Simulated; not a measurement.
# HoNb3I: what a guessed cell relaxes into

The task: take a trial cell of HoNb3I to zero force and stress.

Computed with an electronic-structure code (DFT PBE, scalar-relativistic, plane waves, PAW; 4f electrons in the core of a trivalent norm-conserving potential, unless a step's input says otherwise).

2 further runs of the same task are left out: 1 that didn't finish, 1 set aside as unsound or not needed. Runs told in other sessions of the task aren't counted.

## Step 1: The system as given

It takes space group Pm-3m (No. 221, cubic). The conventional cell has a = 4.874 Å, b = 4.874 Å, c = 4.874 Å, α = 90.00°, β = 90.00°, γ = 90.00°. Ho (site symmetry m-3m) is surrounded by 6 Nb at 2.44 Å. Nb (site symmetry 4/mmm) has 2 Ho at 2.44 Å and 8 Nb at 3.45 Å and 4 I at 3.45 Å in its first shell of neighbours. I (site symmetry m-3m) is surrounded by 12 Nb at 3.45 Å.

Coordinates:

```cif
data_structure
_symmetry_space_group_name_H-M 'P 1'
_symmetry_Int_Tables_number 1
_cell_length_a 4.8742
_cell_length_b 4.8742
_cell_length_c 4.8742
_cell_angle_alpha 90.000
_cell_angle_beta 90.000
_cell_angle_gamma 90.000
_cell_volume 115.80
loop_
_atom_site_label
_atom_site_type_symbol
_atom_site_fract_x
_atom_site_fract_y
_atom_site_fract_z
_atom_site_occupancy
Ho1 Ho 0.00000 0.00000 0.00000 1
Nb1 Nb 0.50000 0.00000 0.00000 1
Nb2 Nb 0.00000 0.50000 0.00000 1
Nb3 Nb 0.00000 0.00000 0.50000 1
I1 I 0.50000 0.50000 0.50000 1
```

Recipe of the guess: species swapped into a database cell of Ho3PbC (Pm-3m, No. 221), with Nb on the Ho sites, I on the Pb sites and Ho on the C sites. Its size is a rough estimate.

## Step 2: The guess as it stands, on a coarse mesh

Contents of input.yaml:

```yaml
crystal:
  lattice:
    - [4.87415899, 0.0, 0.0]
    - [0.0, 4.87415899, 0.0]
    - [0.0, 0.0, 4.87415899]
  atoms:
    - { symbol: Ho, position: [0.0, 0.0, 0.0] }
    - { symbol: Nb, position: [0.5, 0.0, 0.0] }
    - { symbol: Nb, position: [0.0, 0.5, 0.0] }
    - { symbol: Nb, position: [0.0, 0.0, 0.5] }
    - { symbol: I, position: [0.5, 0.5, 0.5] }
basis:
  ecutwfc: 690
kpoints:
  mp_grid: { grid: [4, 4, 4] }
hamiltonian:
  xc: pbe
  pseudopotentials:
    kind: paw
    paw: { Ho: "pseudopotentials/pbe/nc/lanthanide_3plus/Ho.nc.paw" }
scf:
  occupations: { method: gaussian, width: 0.1 }
  lower_state_search: "off"
output:
  forces: true
  stress: true
  eigenvalues: true
```

Started as:

```bash
> dft run input.yaml --threads 1 --pin off --max-ram 2560MiB --backend cpu --events-out ev --progress --plain --runs-dir out
```

The program printed (excerpt; [...] marks lines left out):

```text
[...]
SCF converged after 9 iterations
Free energy (F): -22360.892686 eV
[...]
E sigma→0 (E₀):  -22360.877659 eV
Entropy (-TS):   -0.030054 eV (-6.011 meV/atom)
Fermi energy:    13.964265 eV
[...]
--- Forces (eV/Å), atoms counted from 1 ---
  atom   1  Ho    -0.00000000     0.00000000     0.00000000
  atom   2  Nb     0.00000000    -0.00000000    -0.00000000
  atom   3  Nb     0.00000000     0.00000000    -0.00000000
  atom   4  Nb     0.00000000     0.00000000     0.00000000
  atom   5  I      0.00000000     0.00000000     0.00000000
[...]
--- Stress (GPa, compression-positive) ---
        9.066673      -0.000000       0.000000
        0.000000       9.066673      -0.000000
        0.000000       0.000000       9.066673
  P = ⅓ Tr σ = 9.0667 GPa (90.667 kbar)
--- Band table (eV; the first three rows and the last of 10) ---
[...]
```

Run time: 8.4 s. Hardware: 1 thread of Arm Neoverse V1, shared host; peak memory 0.44 GiB.

Read-out: pressure 9.1 GPa, largest force 0.00 eV/Å, gap on this mesh none (metal). A cheap, loose relaxation comes first.

## Step 3: A loose first relaxation

input.yaml: that of step 2 with these lines changed.

```diff
@@ -27 +27,6 @@
   eigenvalues: true
+relax:
+  adjacent_minimum: "off"
+  f_tol: 0.04
+  max_steps: 70
+  cell: { stress_tol: 0.4 }
```

Started as:

```bash
> dft run input.yaml --threads 1 --pin off --max-ram 2560MiB --backend cpu --events-out ev --progress --plain --runs-dir out
```

The program printed:

```text
Warning: RAYON_NUM_THREADS=1 ignored (pool sized by the plan → 1); use --threads N
Ho: read from a norm-conserving record beside PAW files; such a site has no one-centre terms, and under a hybrid no exact exchange with its core (scaled_semilocal), whatever hamiltonian.pseudopotentials.frozen_core_exchange says
Engine: dft, aarch64-unknown-linux-gnu
Pseudopotentials: kind: paw
Pseudopotential: Ho, nc, valence charge 11, recommended cutoff 680.284656 eV (normal), <dir>
Pseudopotential: Nb, paw, valence charge 13, recommended cutoff 420 eV (normal), Nb.paw
Pseudopotential: I, paw, valence charge 17, recommended cutoff 420 eV (normal), I.paw
Functional definition: PBE
  parameter kappa = 0.804
  parameter beta = 0.06672455060314922
  exchange = pbe_x(kappa = kappa, mu = beta*pi^2/3)
  correlation = pbe_c(beta = beta)
Crystal: 5 atoms, lattice volume = 115.797 Å³
Basis set: ecut = 690 eV, 4729 PW (Γ), exchange–correlation on 90×90×90 points (8 copies of the dense FFT grid, shifted against one another)
Bands: 41, of which v1, the nominal top of the filled ones, is band 34 counted from 1 (33 counted from 0)
Symmetry: 48 space group operations
Space group: Pm-3m (ITA 221), of the structure as read, at distance tolerance 4.9e-5 Å
k-points: 10 of 64
Non-local potential: Ho, projectors of the file, l = 0: 2, l = 1: 2, l = 2: 2, l = 3: 1
Non-local potential: Nb, projectors of the file, l = 0: 3, l = 1: 2, l = 2: 2, l = 3: 1
Non-local potential: I, projectors of the file, l = 0: 2, l = 1: 2, l = 2: 2, l = 3: 2
PAW form: soft (Blöchl's): semilocal exchange-correlation on the pseudo side does not see the compensation charge
PAW one-centre angular grid: Nb, 590 points (default); XC on 64 Gauss nodes
PAW one-centre angular grid: I, 590 points (default); XC on 64 Gauss nodes
Initial density: superposition of atomic densities (chi_scale 0.1, normalization cell, long waves kept (reshape's long-wave potential 0.00 eV rms))
Initial wavefunctions: pseudopotential atomic-orbital guess
Functional: x = pbe(κ = 0.804, μ = 0.2195149727645171), c = pbe(β = 0.06672455060314922)
SCF iter   1: F=—  HF=-22384.822304 eV  |F-HF|=—  |Δ(HF+E_count)|=         —  Δρ=1.51e-1  dr2=1.09e2  ethr=3.10e-3  ⟨swp⟩=6.0  Hψ=1638  notcnv=0
preconditioner: auto → Kerker (q_TF=auto, 2.491 Å⁻¹)  [metal: Δε(μ)=0.010 eV  Ē_g=4.573 eV  σ=0.100 eV  W_gap=0.06  n_scr=26 (ndim 8)  ℏωp=17.3 eV  f_vac=0.000  D(μ)=7.42/eV (n_scr^D=80)]
SCF iter   2: F=—  HF=-22368.452636 eV  |F-HF|=—  |Δ(HF+E_count)|=    1.64e1  Δρ=7.66e-2  dr2=3.09e1  ethr=3.10e-3  ⟨swp⟩=3.6  Hψ=979  notcnv=0  defer=21
preconditioner: auto → Resta (q_TF=auto, 2.491 Å⁻¹)  ε∞=17.5  [insulator: Δε(μ)=0.191 eV  Ē_g=4.249 eV  σ=0.100 eV  W_gap=0.62  n_scr=26 (ndim 8)  ℏωp=17.3 eV  f_vac=0.000  D(μ)=3.39/eV (n_scr^D=26)  ε∞_Penn≈17.5]
SCF iter   3: F=—  HF=-22361.504201 eV  |F-HF|=—  |Δ(HF+E_count)|=    6.95e0  Δρ=2.29e-2  dr2=2.65e0  ethr=3.10e-3  ⟨swp⟩=5.2  Hψ=1077  notcnv=0  defer=14
SCF iter   4: F=—  HF=-22360.907739 eV  |F-HF|=—  |Δ(HF+E_count)|=   5.96e-1  Δρ=6.96e-3  dr2=9.74e-2  ethr=3.10e-3  ⟨swp⟩=3.3  Hψ=732  notcnv=0  defer=19
SCF iter   5: F=—  HF=-22360.894181 eV  |F-HF|=—  |Δ(HF+E_count)|=   1.36e-2  Δρ=2.17e-3  dr2=7.61e-3  ethr=1.45e-4  ⟨swp⟩=2.0  Hψ=688  notcnv=0  defer=17
SCF iter   6: F=—  HF=-22360.892701 eV  |F-HF|=—  |Δ(HF+E_count)|=   1.48e-3  Δρ=5.10e-4  dr2=2.94e-4  ethr=1.14e-5  ⟨swp⟩=2.0  Hψ=687  notcnv=0  defer=17
SCF iter   7: F=—  HF=-22360.892771 eV  |F-HF|=—  |Δ(HF+E_count)|=   7.04e-5  Δρ=1.28e-4  dr2=2.81e-5  ethr=4.38e-7  ⟨swp⟩=2.3  Hψ=704  notcnv=0  defer=17
SCF iter   8: F=—  HF=-22360.892686 eV  |F-HF|=—  |Δ(HF+E_count)|=   8.46e-5  Δρ=4.57e-5  dr2=4.49e-6  ethr=4.20e-8  ⟨swp⟩=2.3  Hψ=689  notcnv=0  defer=17
SCF iter   9: F=-22360.892686 eV  HF=-22360.892686 eV  |F-HF|=4.15e-9  |Δ(HF+E_count)|=   5.67e-7  Δρ=7.26e-6  dr2=7.28e-8  ethr=1.49e-10  ⟨swp⟩=12.5  Hψ=2721  notcnv=0
SCF 1 converged in 9 iterations: F = -22360.892686 eV  dr2 = 7.28e-8
relax step   1: F+E_penalty+E_count = -22360.89268585 eV  Δ(F+E_penalty+E_count) = +0.000e0 eV  max|allowed force component| = 1.449e-28 eV/Å  Δτ_max = 0.0000 Å  P = +9.067 GPa  Ω = 115.797 Å³  (9 SCF iters, dr2 threshold 1.00e-7 eV, accepted)
Crystal: 5 atoms, lattice volume = 131.871 Å³
Basis set: ecut = 690 eV, 5449 PW (Γ), exchange–correlation on 90×90×90 points (8 copies of the dense FFT grid, shifted against one another)
Initial density: handed on by an earlier stage of this run
Initial wavefunctions: those handed on with the density
SCF iter   1: F=—  HF=-22362.004081 eV  |F-HF|=—  |Δ(HF+E_count)|=         —  Δρ=2.68e-2  dr2=3.98e0  ethr=3.10e-3  ⟨swp⟩=7.7  Hψ=1585  notcnv=0
preconditioner: auto → Kerker (q_TF=auto, 2.437 Å⁻¹)  [metal: Δε(μ)=0.080 eV  Ē_g=4.164 eV  σ=0.100 eV  W_gap=0.43  n_scr=26 (ndim 8)  ℏωp=16.2 eV  f_vac=0.000  D(μ)=9.93/eV (n_scr^D=92)]
SCF iter   2: F=—  HF=-22361.475358 eV  |F-HF|=—  |Δ(HF+E_count)|=   5.29e-1  Δρ=1.28e-2  dr2=1.09e0  ethr=3.10e-3  ⟨swp⟩=2.3  Hψ=556  notcnv=0  defer=3
SCF iter   3: F=—  HF=-22361.269629 eV  |F-HF|=—  |Δ(HF+E_count)|=   2.06e-1  Δρ=4.02e-3  dr2=9.91e-2  ethr=1.63e-3  ⟨swp⟩=2.3  Hψ=613  notcnv=0  defer=10
SCF iter   4: F=—  HF=-22361.248055 eV  |F-HF|=—  |Δ(HF+E_count)|=   2.16e-2  Δρ=1.32e-3  dr2=3.81e-3  ethr=1.48e-4  ⟨swp⟩=1.8  Hψ=583  notcnv=0  defer=15
SCF iter   5: F=—  HF=-22361.248060 eV  |F-HF|=—  |Δ(HF+E_count)|=   4.70e-6  Δρ=4.39e-4  dr2=3.20e-4  ethr=5.69e-6  ⟨swp⟩=2.1  Hψ=599  notcnv=0  defer=15
SCF iter   6: F=—  HF=-22361.247964 eV  |F-HF|=—  |Δ(HF+E_count)|=   9.60e-5  Δρ=8.74e-5  dr2=9.48e-6  ethr=4.77e-7  ⟨swp⟩=2.1  Hψ=633  notcnv=0  defer=15
SCF iter   7: F=—  HF=-22361.247968 eV  |F-HF|=—  |Δ(HF+E_count)|=   3.56e-6  Δρ=2.40e-5  dr2=5.40e-7  ethr=1.42e-8  ⟨swp⟩=2.4  Hψ=665  notcnv=0  defer=15
SCF iter   8: F=-22361.247968 eV  HF=-22361.247968 eV  |F-HF|=7.23e-9  |Δ(HF+E_count)|=   4.29e-8  Δρ=5.61e-6  dr2=4.65e-8  ethr=7.46e-10  ⟨swp⟩=11.6  Hψ=2147  notcnv=0
SCF 2 converged in 8 iterations: F = -22361.247968 eV  dr2 = 4.65e-8
relax step   2: F+E_penalty+E_count = -22361.24796772 eV  Δ(F+E_penalty+E_count) = -3.553e-1 eV  max|allowed force component| = 1.083e-29 eV/Å  Δτ_max = 0.0000 Å  P = -0.940 GPa  Ω = 131.871 Å³  energy of the carried Pulay correction = -2.797e-4 eV  (8 SCF iters, dr2 threshold 5.00e-7 eV, accepted)
Crystal: 5 atoms, lattice volume = 130.175 Å³
Basis set: ecut = 690 eV, 5377 PW (Γ), exchange–correlation on 90×90×90 points (8 copies of the dense FFT grid, shifted against one another)
iter 1 solved again at ethr=3.69e-5 eV; its pass at ethr=3.10e-3 eV (dr2=2.47e-2 eV) is discarded
SCF iter   1: F=—  HF=-22361.260087 eV  |F-HF|=—  |Δ(HF+E_count)|=         —  Δρ=2.01e-3  dr2=2.53e-2  ethr=3.69e-5  ⟨swp⟩=1.8  Hψ=1887  notcnv=0
preconditioner: auto → Kerker (q_TF=auto, 2.442 Å⁻¹)  [metal: Δε(μ)=0.097 eV  Ē_g=4.006 eV  σ=0.100 eV  W_gap=0.42  n_scr=26 (ndim 8)  ℏωp=16.3 eV  f_vac=0.000  D(μ)=6.95/eV (n_scr^D=80)]
SCF iter   2: F=—  HF=-22361.256503 eV  |F-HF|=—  |Δ(HF+E_count)|=   3.58e-3  Δρ=1.29e-3  dr2=1.11e-2  ethr=3.69e-5  ⟨swp⟩=1.6  Hψ=451  notcnv=0
SCF iter   3: F=—  HF=-22361.253958 eV  |F-HF|=—  |Δ(HF+E_count)|=   2.54e-3  Δρ=3.02e-4  dr2=1.71e-4  ethr=1.65e-5  ⟨swp⟩=2.0  Hψ=567  notcnv=0
SCF iter   4: F=—  HF=-22361.253860 eV  |F-HF|=—  |Δ(HF+E_count)|=   9.88e-5  Δρ=9.96e-5  dr2=2.72e-5  ethr=2.55e-7  ⟨swp⟩=2.2  Hψ=628  notcnv=0
SCF iter   5: F=—  HF=-22361.253854 eV  |F-HF|=—  |Δ(HF+E_count)|=   5.50e-6  Δρ=3.08e-5  dr2=1.95e-6  ethr=4.05e-8  ⟨swp⟩=2.3  Hψ=659  notcnv=0
SCF iter   6: F=-22361.253854 eV  HF=-22361.253854 eV  |F-HF|=1.86e-9  |Δ(HF+E_count)|=   4.73e-8  Δρ=6.73e-6  dr2=6.95e-8  ethr=7.46e-10  ⟨swp⟩=8.4  Hψ=1971  notcnv=0
SCF 3 converged in 6 iterations: F = -22361.253854 eV  dr2 = 6.95e-8
relax step   3: F+E_penalty+E_count = -22361.25385405 eV  Δ(F+E_penalty+E_count) = -5.886e-3 eV  max|allowed force component| = 1.131e-28 eV/Å  Δτ_max = 0.0000 Å  P = -0.158 GPa  Ω = 130.175 Å³  energy of the carried Pulay correction = -2.519e-4 eV  (6 SCF iters, dr2 threshold 5.00e-7 eV, accepted)
Initial wavefunctions: pseudopotential atomic-orbital guess (no wavefunctions were taken with the density)
iter 1 solved again at ethr=3.16e-8 eV; its pass at ethr=3.10e-3 eV (dr2=2.12e-5 eV) is discarded
SCF iter   1: F=—  HF=-22361.254526 eV  |F-HF|=—  |Δ(HF+E_count)|=         —  Δρ=1.41e-4  dr2=8.42e-7  ethr=3.16e-8  ⟨swp⟩=4.4  Hψ=3272  notcnv=0
preconditioner: auto → Kerker (q_TF=auto, 2.442 Å⁻¹)  [metal: Δε(μ)=0.085 eV  Ē_g=4.017 eV  σ=0.100 eV  W_gap=0.40  n_scr=26 (ndim 8)  ℏωp=16.3 eV  f_vac=0.000  D(μ)=7.72/eV (n_scr^D=80)]
SCF iter   2: F=—  HF=-22361.254584 eV  |F-HF|=—  |Δ(HF+E_count)|=   5.83e-5  Δρ=7.17e-5  dr2=2.29e-7  ethr=1.26e-9  ⟨swp⟩=2.0  Hψ=498  notcnv=0
iter 3 did not close the SCF: its close was put off for the readings that it lacked (scf_convergence_deferred on its scf_iter line)
SCF iter   3: F=-22361.254630 eV  HF=-22361.254630 eV  |F-HF|=6.55e-9  |Δ(HF+E_count)|=   4.53e-5  Δρ=1.64e-6  dr2=3.03e-9  ethr=3.42e-10  ⟨swp⟩=2.0  Hψ=706  notcnv=0
iter 4 did not close the SCF: its close was put off for the readings that it lacked (scf_convergence_deferred on its scf_iter line)
SCF iter   4: F=-22361.254630 eV  HF=-22361.254630 eV  |F-HF|=3.13e-10  |Δ(HF+E_count)|=   6.36e-9  Δρ=5.01e-7  dr2=3.69e-10  ethr=4.52e-12  ⟨swp⟩=2.1  Hψ=699  notcnv=0
iter 5 did not close the SCF: its close was put off for the readings that it lacked (scf_convergence_deferred on its scf_iter line)
SCF iter   5: F=-22361.254630 eV  HF=-22361.254630 eV  |F-HF|=3.64e-12  |Δ(HF+E_count)|=  3.57e-10  Δρ=1.06e-7  dr2=3.04e-11  ethr=1.00e-12  ⟨swp⟩=1.3  Hψ=413  notcnv=0
SCF iter   6: F=-22361.254630 eV  HF=-22361.254630 eV  |F-HF|=1.09e-11  |Δ(HF+E_count)|=  1.09e-11  Δρ=2.88e-8  dr2=1.82e-12  ethr=1.00e-12  ⟨swp⟩=3.2  Hψ=1215  notcnv=0
SCF 4 converged in 6 iterations: F = -22361.254630 eV  dr2 = 1.82e-12
relax step   4: F+E_penalty+E_count = -22361.25462960 eV  Δ(F+E_penalty+E_count) = -7.756e-4 eV  max|allowed force component| = 5.880e-29 eV/Å  Δτ_max = 0.0000 Å  P = -0.143 GPa  Ω = 130.175 Å³  stress off target by 1.43e-1 GPa  SCF on the basis re-selected at this cell (its energy is not comparable with the rows above)  (6 SCF iters)
basis re-selected at this cell: Δ(F+E_penalty+E_count) = -7.756e-4 eV, ΔP = +0.015 GPa vs the last step (what re-selecting the basis moved, of the pressure what is left beyond the Pulay correction that the steps carried, after the strain that the cell walked since its last selection, with what the two solves' SCF thresholds leave and, on support functions, any second-order correction that the steps lacked; it is no measure of the basis error at this ecutwfc). This SCF's stress stands 1.43e-1 GPa from its target on what of the cell is left free (relax.cell.stress_tol is 4.00e-1 GPa) and its largest allowed force component is 5.88e-29 eV/Å (relax.f_tol is 4.00e-2 eV/Å): within both
SCF converged after 6 iterations
Free energy (F): -22361.254630 eV
Harris-Foulkes:  -22361.254630 eV  (|F-HF|=1.09e-11)
Internal energy: -22361.216011 eV  (E = F + TS)
E sigma→0 (E₀):  -22361.235320 eV
Entropy (-TS):   -0.038618 eV (-7.724 meV/atom)
Fermi energy:    11.993534 eV
--- Per-component energies (eV) ---
  E_band       = -854.355919
  E_kinetic    = 1673.976033
  E_local      = -5207.237137  (includes V_loc(G=0)·N_el)
  E_nonlocal   = 290.441340
  E_hartree    = 2045.482720
  E_xc         = -953.190721
  E_vxc        = -967.428359  (∫ρ·V_xc dr)
  E_paw        = -14035.036901  (= ΣΔE_a)
  E_vpaw       = -735.073221  (= ΣTr[D̂ρ^β])
  E_aug_tail   = -0.000015  (compensation charges beyond the density's cutoff)
  E_ewald      = -6175.651331
  E_smearing   = -0.038618  (= −TS)
  E_closure    = -0.000000  (closes the sum)
  Σ components = -22361.254630   (vs F -22361.254630, Δ=0.00e0)
--- Forces (eV/Å), atoms counted from 1 ---
  atom   1  Ho    -0.00000000     0.00000000    -0.00000000
  atom   2  Nb     0.00000000    -0.00000000    -0.00000000
  atom   3  Nb    -0.00000000     0.00000000     0.00000000
  atom   4  Nb     0.00000000    -0.00000000     0.00000000
  atom   5  I      0.00000000    -0.00000000    -0.00000000
  max |Σ_I F_I| component: 8.47e-29 eV/Å
--- Stress (GPa, compression-positive) ---
       -0.142908       0.000000       0.000000
        0.000000      -0.142908       0.000000
        0.000000       0.000000      -0.142908
  P = ⅓ Tr σ = -0.1429 GPa (-1.429 kbar)
--- Band table (eV; the first three rows and the last of 10) ---
  k-point 0: bands = ["-43.0663", "-43.0326", "-43.0326", "-34.8663", "-34.6332", "-34.6332", "-34.6332", "-34.6326", "-34.6326", "-19.3330", "-19.3330", "-19.3330", "-19.1721", "-19.1721", "-19.1721", "-19.1186", "-19.1186", "-19.1186", "-9.8082", "-9.8082", "-9.8082", "-1.9593", "8.1584", "8.1584", "8.1584", "8.6406", "9.0814", "9.0814", "9.0814", "10.0495", "10.0495", "10.7168", "10.7168", "11.3666", "12.5516", "12.5516", "12.5516", "14.1249", "14.2519", "14.2519", "14.2519"]
  k-point 1: bands = ["-43.0615", "-43.0355", "-43.0326", "-34.8763", "-34.6332", "-34.6332", "-34.6332", "-34.6326", "-34.6326", "-19.3184", "-19.3184", "-19.2544", "-19.1761", "-19.1761", "-19.1726", "-19.1289", "-19.1289", "-19.0993", "-10.0612", "-9.8156", "-9.8156", "-1.9189", "7.1235", "7.9242", "7.9242", "9.1626", "9.5768", "9.7510", "9.7510", "10.2733", "10.6028", "10.8781", "11.6206", "11.7528", "12.3429", "12.8494", "12.8494", "13.2928", "13.2928", "13.6404", "14.2530"]
  k-point 2: bands = ["-43.0551", "-43.0400", "-43.0326", "-34.8862", "-34.6332", "-34.6332", "-34.6332", "-34.6326", "-34.6326", "-19.3008", "-19.3008", "-19.2008", "-19.1839", "-19.1839", "-19.1732", "-19.1385", "-19.1385", "-19.0515", "-10.3113", "-9.8229", "-9.8229", "-1.8777", "6.5965", "7.7768", "7.7768", "9.2524", "10.1396", "10.4302", "10.7993", "10.7993", "11.0814", "11.3292", "11.6497", "11.8815", "11.8815", "12.1325", "12.8727", "13.4210", "13.4210", "13.5314", "13.9245"]
  k-point 9: bands = ["-43.0400", "-43.0400", "-43.0400", "-34.9260", "-34.6332", "-34.6332", "-34.6332", "-34.6326", "-34.6326", "-19.2420", "-19.2420", "-19.2420", "-19.1274", "-19.1274", "-19.1274", "-19.0530", "-19.0504", "-19.0504", "-10.3439", "-10.3439", "-10.3439", "-1.8329", "7.5320", "7.5320", "7.5320", "10.2567", "10.2567", "10.2567", "11.5612", "11.7121", "11.7121", "11.7121", "13.0856", "13.0856", "13.2110", "13.4001", "13.4001", "13.4001", "13.8757", "13.8757", "13.8757"]
--- Relaxed structure (3 steps of the walk, 3 accepted, 1 SCFs on fresh bases) ---
  F+E_penalty+E_count = -22361.25462960 eV   max|allowed force component| = 5.880e-29 eV/Å   (the final SCF, on the basis selected at the relaxed cell)
  cell:  # Å, volume = 130.1748 Å³
    - [5.0680661805976275, -5.135813185032629e-34, -5.135813185032629e-34]
    - [-7.703719777548943e-34, 5.0680661805976275, 0.0]
    - [-7.7037197775489426e-34, 0.0, 5.0680661805976275]
  atoms:
    - { symbol: Ho, position: [2.4076631787915885e-33, -1.2117342037681935e-34, 1.0536819163211189e-35] }
    - { symbol: Nb, position: [0.5000000000000001, 1.1432448792074481e-33, -4.2147276652814816e-35] }
    - { symbol: Nb, position: [-8.5875076180099e-34, 0.5000000000000001, -4.21472766528178e-35] }
    - { symbol: Nb, position: [-1.174855336697056e-33, -2.265416120088683e-34, 0.5000000000000001] }
    - { symbol: I, position: [0.5000000000000001, 0.5000000000000001, 0.5000000000000001] }
```

Wall time 33 s (1 thread of Arm Neoverse V1, shared host); peak memory 0.46 GiB.

The steps of the relaxation:

| step | E - E(step 1) (eV/cell) | largest force component (eV/Å) | pressure (GPa) | volume (Å³) |
| --- | --- | --- | --- | --- |
| 1 | 0.0000 | 0.0000 | 9.07 | 115.80 |
| 2 | -0.3553 | 0.0000 | -0.94 | 131.87 |
| 3 | -0.3612 | 0.0000 | -0.16 | 130.17 |
| 4 | -0.3619 | 0.0000 | -0.14 | 130.17 |

Step 1 is the start. Step 4 repeats the geometry before it on a plane-wave basis chosen anew for that cell, so its energy need not be comparable with the rows above.

|  | before | after | change |
| --- | --- | --- | --- |
| a (Å) | 4.874 | 5.068 | +4.0 % |
| b (Å) | 4.874 | 5.068 | +4.0 % |
| c (Å) | 4.874 | 5.068 | +4.0 % |
| volume (Å³/atom) | 23.16 | 26.03 | +12.4 % |
| shortest distance (Å) | 2.437 | 2.534 | +4.0 % |
| space group (0.01 Å) | Pm-3m | Pm-3m | same |

Forces and stress were held to the start's 48 operations: a distortion of lower symmetry was not tested.

[end of part 1 of 2]
